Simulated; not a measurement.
# MgH₂Se (triplet): PBE, BLYP, r2SCAN, B97M-V, PBE0, B3LYP over vertical spin and charge gaps, def2-QZVPP, part 2 of 3

Gaussian basis; def2-QZVPP, all electrons in the functionals.

### Step 13. r2SCAN, charge 0, singlet

Contents of in.yaml:

```yaml
crystal:
  periodic: [false, false, false]
  atoms:
    - {symbol: Se, position_ang: [0.000000, -0.022156, 0.614699]}
    - {symbol: Mg, position_ang: [0.000000, 0.077876, -1.972879]}
    - {symbol: H, position_ang: [0.000000, 1.452092, 0.452131]}
    - {symbol: H, position_ang: [0.000000, -1.594297, -1.033357]}
basis:
  gaussian: {orbitals: "def2-QZVPP.json"}
magnetization: {spin_polarized: true, initial_magnetization: 0}
hamiltonian: {xc: {name: r2SCAN}}
```

On the command line:

```bash
> dft run in.yaml --threads 1 --pin off --events-out ev --progress --plain --max-ram 2393MiB
```

The log of the run, cut to the lines that bear on the results:

```text
Functional definition: r2SCAN
  name "r2SCAN"
  cite "Furness, Kaplan, Ning, Perdew & Sun, J. Phys. Chem. Lett. 11, 8208 (2020) doi:10.1021/acs.jpclett.0c02405"
  cite "Furness, Kaplan, Ning, Perdew & Sun, J. Phys. Chem. Lett. 11, 9248 (2020) doi:10.1021/acs.jpclett.0c03077"
  parent r2scan
[...]
1000 factors; their error is unknown
[...]
mean field -70825.38422860 eV, -2602.7848632313 hartree, gradient 1.4e-5 eV, S^2 0.849903; 8 other end points of the search recorded, 0 dependent functions left out
reference -70825.38425052 eV, -2602.7848640370 hartree; 24, 24 occupied and 188, 188 virtual orbitals, 1000 factors
Total energy: -70825.38425052 eV, -2602.7848640370 hartree
```

Wall time 79 s (1 thread of Intel Xeon Platinum 8259CL at 2.50GHz, shared host); peak memory 0.56 GiB.

From the report: ⟨S²⟩ of the determinant 0.850 (pure singlet: 0.00). The determinant is far from a pure spin state, so its energy mixes those of several spin states (harmless only where they are near-degenerate, as at dissociation).

From charge 0, triplet: -0.9 kcal/mol.

### Step 14. r2SCAN, charge 0, quintet

in.yaml: that of step 13 with these lines changed.

```diff
@@ -9,3 +9,3 @@
   gaussian: {orbitals: "def2-QZVPP.json"}
-magnetization: {spin_polarized: true, initial_magnetization: 0}
+magnetization: {spin_polarized: true, initial_magnetization: 4}
 hamiltonian: {xc: {name: r2SCAN}}
```

Same command.

The log of the run, cut to the lines that bear on the results:

```text
Functional definition: r2SCAN
  name "r2SCAN"
  cite "Furness, Kaplan, Ning, Perdew & Sun, J. Phys. Chem. Lett. 11, 8208 (2020) doi:10.1021/acs.jpclett.0c02405"
  cite "Furness, Kaplan, Ning, Perdew & Sun, J. Phys. Chem. Lett. 11, 9248 (2020) doi:10.1021/acs.jpclett.0c03077"
  parent r2scan
[...]
1000 factors; their error is unknown
[...]
mean field -70820.89525342 eV, -2602.6198964364 hartree, gradient 4.4e-6 eV, S^2 6.009776; 10 other end points of the search recorded, 0 dependent functions left out
reference -70820.89527993 eV, -2602.6198974104 hartree; 26, 22 occupied and 186, 190 virtual orbitals, 1000 factors
Total energy: -70820.89527993 eV, -2602.6198974104 hartree
```

Run time: 96 s. Hardware: 1 thread of Intel Xeon Platinum 8259CL at 2.50GHz, shared host; peak memory 0.6 GiB.

From the report: ⟨S²⟩ of the determinant 6.010 (pure quintet: 6.00).

From charge 0, triplet: +102.7 kcal/mol.

### Step 15. r2SCAN, charge 1, doublet

in.yaml: that of step 14 with these lines changed.

```diff
@@ -9,3 +9,4 @@
   gaussian: {orbitals: "def2-QZVPP.json"}
-magnetization: {spin_polarized: true, initial_magnetization: 4}
+total_charge: 1
+magnetization: {spin_polarized: true, initial_magnetization: 1}
 hamiltonian: {xc: {name: r2SCAN}}
```

The command is unchanged.

The log of the run, cut to the lines that bear on the results:

```text
Functional definition: r2SCAN
  name "r2SCAN"
  cite "Furness, Kaplan, Ning, Perdew & Sun, J. Phys. Chem. Lett. 11, 8208 (2020) doi:10.1021/acs.jpclett.0c02405"
  cite "Furness, Kaplan, Ning, Perdew & Sun, J. Phys. Chem. Lett. 11, 9248 (2020) doi:10.1021/acs.jpclett.0c03077"
  parent r2scan
[...]
1000 factors; their error is unknown
[...]
mean field -70818.04731611 eV, -2602.5152366707 hartree, gradient 2.6e-5 eV, S^2 0.771691; 8 other end points of the search recorded, 0 dependent functions left out
reference -70818.04733376 eV, -2602.5152373191 hartree; 24, 23 occupied and 188, 189 virtual orbitals, 1000 factors
Total energy: -70818.04733376 eV, -2602.5152373191 hartree
```

It took 58 s on 1 thread of Intel Xeon Platinum 8259CL at 2.50GHz, shared host; peak memory 0.56 GiB.

From the report: ⟨S²⟩ of the determinant 0.772 (pure doublet: 0.75).

From charge 0, triplet: +168.3 kcal/mol.

### Step 16. r2SCAN, charge 1, quartet

in.yaml: that of step 15 with these lines changed.

```diff
@@ -10,3 +10,3 @@
 total_charge: 1
-magnetization: {spin_polarized: true, initial_magnetization: 1}
+magnetization: {spin_polarized: true, initial_magnetization: 3}
 hamiltonian: {xc: {name: r2SCAN}}
```

Launched as before.

The log of the run, cut to the lines that bear on the results:

```text
Functional definition: r2SCAN
  name "r2SCAN"
  cite "Furness, Kaplan, Ning, Perdew & Sun, J. Phys. Chem. Lett. 11, 8208 (2020) doi:10.1021/acs.jpclett.0c02405"
  cite "Furness, Kaplan, Ning, Perdew & Sun, J. Phys. Chem. Lett. 11, 9248 (2020) doi:10.1021/acs.jpclett.0c03077"
  parent r2scan
[...]
1000 factors; their error is unknown
[...]
mean field -70816.46751990 eV, -2602.4571802308 hartree, gradient 6.8e-5 eV, S^2 3.760390; 0 other end points of the search recorded, 0 dependent functions left out
reference -70816.46753832 eV, -2602.4571809075 hartree; 25, 22 occupied and 187, 190 virtual orbitals, 1000 factors
Total energy: -70816.46753832 eV, -2602.4571809075 hartree
```

Wall time 17 s (1 thread of Intel Xeon Platinum 8259CL at 2.50GHz, shared host); peak memory 0.33 GiB.

From the report: ⟨S²⟩ of the determinant 3.760 (pure quartet: 3.75).

From charge 0, triplet: +204.8 kcal/mol.

### Step 17. B97M-V, charge 0, triplet

in.yaml: that of step 16 with these lines changed.

```diff
@@ -9,4 +9,3 @@
   gaussian: {orbitals: "def2-QZVPP.json"}
-total_charge: 1
-magnetization: {spin_polarized: true, initial_magnetization: 3}
-hamiltonian: {xc: {name: r2SCAN}}
+magnetization: {spin_polarized: true, initial_magnetization: 2}
+hamiltonian: {xc: {name: B97M-V}}
```

Launched as before.

The log of the run, cut to the lines that bear on the results:

```text
Functional definition: B97M-V
  name "B97M-V"
  cite "Mardirossian & Head-Gordon, J. Chem. Phys. 142, 074111 (2015) doi:10.1063/1.4907719"
  cite "Becke, J. Chem. Phys. 107, 8554 (1997) doi:10.1063/1.475007"
  cite "Vydrov & Van Voorhis, J. Chem. Phys. 133, 244103 (2010) doi:10.1063/1.3521275"
  # Of w^i u^j: cxij and so on, Table III.
[...]
  gx(w, u) = cx00 + cx01*u + cx02*u^2 + (cx10 + cx11*u)*w
[...]
  gos(w, u) = cos00 + cos01*u + cos03*u^3 + cos10*w + cos32*w^3*u^2
[...]
      + integral(e_c_pw_mod_opposite_spin*gos(b97_w_opposite, b97_u_opposite)) + vv10(b, c)
1000 factors; their error is unknown
[...]
mean field -70813.01517780 eV, -2602.3303089986 hartree, gradient 7.8e-5 eV, S^2 2.005803; 4 other end points of the search recorded, 0 dependent functions left out
reference -70813.01524607 eV, -2602.3303115072 hartree; 25, 23 occupied and 187, 189 virtual orbitals, 1000 factors
Total energy: -70813.01524607 eV, -2602.3303115072 hartree
```

It took 63 s on 1 thread of Intel Xeon Platinum 8259CL at 2.50GHz, shared host; peak memory 0.61 GiB.

From the report: ⟨S²⟩ of the determinant 2.006 (pure triplet: 2.00).

### Step 18. B97M-V, charge 0, singlet

in.yaml: that of step 17 with these lines changed.

```diff
@@ -9,3 +9,3 @@
   gaussian: {orbitals: "def2-QZVPP.json"}
-magnetization: {spin_polarized: true, initial_magnetization: 2}
+magnetization: {spin_polarized: true, initial_magnetization: 0}
 hamiltonian: {xc: {name: B97M-V}}
```

Same command.

The log of the run, cut to the lines that bear on the results:

```text
Functional definition: B97M-V
  name "B97M-V"
  cite "Mardirossian & Head-Gordon, J. Chem. Phys. 142, 074111 (2015) doi:10.1063/1.4907719"
  cite "Becke, J. Chem. Phys. 107, 8554 (1997) doi:10.1063/1.475007"
  cite "Vydrov & Van Voorhis, J. Chem. Phys. 133, 244103 (2010) doi:10.1063/1.3521275"
  # Of w^i u^j: cxij and so on, Table III.
[...]
  gx(w, u) = cx00 + cx01*u + cx02*u^2 + (cx10 + cx11*u)*w
[...]
  gos(w, u) = cos00 + cos01*u + cos03*u^3 + cos10*w + cos32*w^3*u^2
[...]
      + integral(e_c_pw_mod_opposite_spin*gos(b97_w_opposite, b97_u_opposite)) + vv10(b, c)
1000 factors; their error is unknown
[...]
mean field -70813.06475109 eV, -2602.3321307832 hartree, gradient 4.1e-5 eV, S^2 0.716708; 9 other end points of the search recorded, 0 dependent functions left out
reference -70813.06481629 eV, -2602.3321331794 hartree; 24, 24 occupied and 188, 188 virtual orbitals, 1000 factors
Total energy: -70813.06481629 eV, -2602.3321331794 hartree
```

Wall time 2.4 min (1 thread of Intel Xeon Platinum 8259CL at 2.50GHz, shared host); peak memory 0.69 GiB.

From the report: ⟨S²⟩ of the determinant 0.717 (pure singlet: 0.00). The determinant is far from a pure spin state, so its energy mixes those of several spin states (harmless only where they are near-degenerate, as at dissociation).

From charge 0, triplet: -1.1 kcal/mol.

### Step 19. B97M-V, charge 0, quintet

in.yaml: that of step 18 with these lines changed.

```diff
@@ -9,3 +9,3 @@
   gaussian: {orbitals: "def2-QZVPP.json"}
-magnetization: {spin_polarized: true, initial_magnetization: 0}
+magnetization: {spin_polarized: true, initial_magnetization: 4}
 hamiltonian: {xc: {name: B97M-V}}
```

The command is unchanged.

The log of the run, cut to the lines that bear on the results:

```text
Functional definition: B97M-V
  name "B97M-V"
  cite "Mardirossian & Head-Gordon, J. Chem. Phys. 142, 074111 (2015) doi:10.1063/1.4907719"
  cite "Becke, J. Chem. Phys. 107, 8554 (1997) doi:10.1063/1.475007"
  cite "Vydrov & Van Voorhis, J. Chem. Phys. 133, 244103 (2010) doi:10.1063/1.3521275"
  # Of w^i u^j: cxij and so on, Table III.
[...]
  gx(w, u) = cx00 + cx01*u + cx02*u^2 + (cx10 + cx11*u)*w
[...]
  gos(w, u) = cos00 + cos01*u + cos03*u^3 + cos10*w + cos32*w^3*u^2
[...]
      + integral(e_c_pw_mod_opposite_spin*gos(b97_w_opposite, b97_u_opposite)) + vv10(b, c)
1000 factors; their error is unknown
[...]
mean field -70808.48049515 eV, -2602.1636624849 hartree, gradient 1.4e-5 eV, S^2 6.006885; 8 other end points of the search recorded, 0 dependent functions left out
reference -70808.48056416 eV, -2602.1636650209 hartree; 26, 22 occupied and 186, 190 virtual orbitals, 1000 factors
Total energy: -70808.48056416 eV, -2602.1636650209 hartree
```

It took 3.1 min on 1 thread of Intel Xeon Platinum 8259CL at 2.50GHz, shared host; peak memory 0.74 GiB.

From the report: ⟨S²⟩ of the determinant 6.007 (pure quintet: 6.00).

From charge 0, triplet: +104.6 kcal/mol.

### Step 20. B97M-V, charge 1, doublet

in.yaml: that of step 19 with these lines changed.

```diff
@@ -9,3 +9,4 @@
   gaussian: {orbitals: "def2-QZVPP.json"}
-magnetization: {spin_polarized: true, initial_magnetization: 4}
+total_charge: 1
+magnetization: {spin_polarized: true, initial_magnetization: 1}
 hamiltonian: {xc: {name: B97M-V}}
```

Launched as before.

The log of the run, cut to the lines that bear on the results:

```text
Functional definition: B97M-V
  name "B97M-V"
  cite "Mardirossian & Head-Gordon, J. Chem. Phys. 142, 074111 (2015) doi:10.1063/1.4907719"
  cite "Becke, J. Chem. Phys. 107, 8554 (1997) doi:10.1063/1.475007"
  cite "Vydrov & Van Voorhis, J. Chem. Phys. 133, 244103 (2010) doi:10.1063/1.3521275"
  # Of w^i u^j: cxij and so on, Table III.
[...]
  gx(w, u) = cx00 + cx01*u + cx02*u^2 + (cx10 + cx11*u)*w
[...]
  gos(w, u) = cos00 + cos01*u + cos03*u^3 + cos10*w + cos32*w^3*u^2
[...]
      + integral(e_c_pw_mod_opposite_spin*gos(b97_w_opposite, b97_u_opposite)) + vv10(b, c)
1000 factors; their error is unknown
[...]
mean field -70805.82707509 eV, -2602.0661510964 hartree, gradient 1.4e-5 eV, S^2 0.766674; 11 other end points of the search recorded, 0 dependent functions left out
reference -70805.82713847 eV, -2602.0661534252 hartree; 24, 23 occupied and 188, 189 virtual orbitals, 1000 factors
Total energy: -70805.82713847 eV, -2602.0661534252 hartree
```

Run time: 2.8 min. Hardware: 1 thread of Intel Xeon Platinum 8259CL at 2.50GHz, shared host; peak memory 0.73 GiB.

From the report: ⟨S²⟩ of the determinant 0.767 (pure doublet: 0.75).

From charge 0, triplet: +165.8 kcal/mol.

### Step 21. B97M-V, charge 1, quartet

in.yaml: that of step 20 with these lines changed.

```diff
@@ -10,3 +10,3 @@
 total_charge: 1
-magnetization: {spin_polarized: true, initial_magnetization: 1}
+magnetization: {spin_polarized: true, initial_magnetization: 3}
 hamiltonian: {xc: {name: B97M-V}}
```

Same command.

The log of the run, cut to the lines that bear on the results:

```text
Functional definition: B97M-V
  name "B97M-V"
  cite "Mardirossian & Head-Gordon, J. Chem. Phys. 142, 074111 (2015) doi:10.1063/1.4907719"
  cite "Becke, J. Chem. Phys. 107, 8554 (1997) doi:10.1063/1.475007"
  cite "Vydrov & Van Voorhis, J. Chem. Phys. 133, 244103 (2010) doi:10.1063/1.3521275"
  # Of w^i u^j: cxij and so on, Table III.
[...]
  gx(w, u) = cx00 + cx01*u + cx02*u^2 + (cx10 + cx11*u)*w
[...]
  gos(w, u) = cos00 + cos01*u + cos03*u^3 + cos10*w + cos32*w^3*u^2
[...]
      + integral(e_c_pw_mod_opposite_spin*gos(b97_w_opposite, b97_u_opposite)) + vv10(b, c)
1000 factors; their error is unknown
[...]
mean field -70804.13564052 eV, -2602.0039920222 hartree, gradient 5.7e-5 eV, S^2 3.757220; 0 other end points of the search recorded, 0 dependent functions left out
reference -70804.13571582 eV, -2602.0039947893 hartree; 25, 22 occupied and 187, 190 virtual orbitals, 1000 factors
Total energy: -70804.13571582 eV, -2602.0039947893 hartree
```

Run time: 32 s. Hardware: 1 thread of Intel Xeon Platinum 8259CL at 2.50GHz, shared host; peak memory 0.42 GiB.

From the report: ⟨S²⟩ of the determinant 3.757 (pure quartet: 3.75).

From charge 0, triplet: +204.8 kcal/mol.

### Step 22. PBE0, charge 0, triplet

in.yaml: that of step 21 with these lines changed.

```diff
@@ -9,4 +9,4 @@
   gaussian: {orbitals: "def2-QZVPP.json"}
-total_charge: 1
-magnetization: {spin_polarized: true, initial_magnetization: 3}
-hamiltonian: {xc: {name: B97M-V}}
+magnetization: {spin_polarized: true, initial_magnetization: 2}
+hamiltonian: {xc: {name: PBE0}}
+output: {orbitals: {seedname: orbitals}}
```

Launched as before.

The log of the run, cut to the lines that bear on the results:

```text
Functional definition: PBE0
  name "PBE0"
  cite "Adamo & Barone, J. Chem. Phys. 110, 6158 (1999) doi:10.1063/1.478522"
  cite "Perdew, Burke & Ernzerhof, Phys. Rev. Lett. 77, 3865 (1996) doi:10.1103/PhysRevLett.77.3865"
  parent pbe
[...]
1062 factors; their error is unknown
[...]
mean field -70815.64283054 eV, -2602.4268734556 hartree, gradient 3.3e-5 eV, S^2 2.007510; 0 other end points of the search recorded, 0 dependent functions left out
reference -70815.64286569 eV, -2602.4268747474 hartree; 25, 23 occupied and 187, 189 virtual orbitals, 1062 factors
Total energy: -70815.64286569 eV, -2602.4268747474 hartree
```

Wall time 17 s (1 thread of Intel Xeon Platinum 8259CL at 2.50GHz, shared host); peak memory 0.55 GiB.

From the report: ⟨S²⟩ of the determinant 2.008 (pure triplet: 2.00).

(Continued in part 3 of 3.)
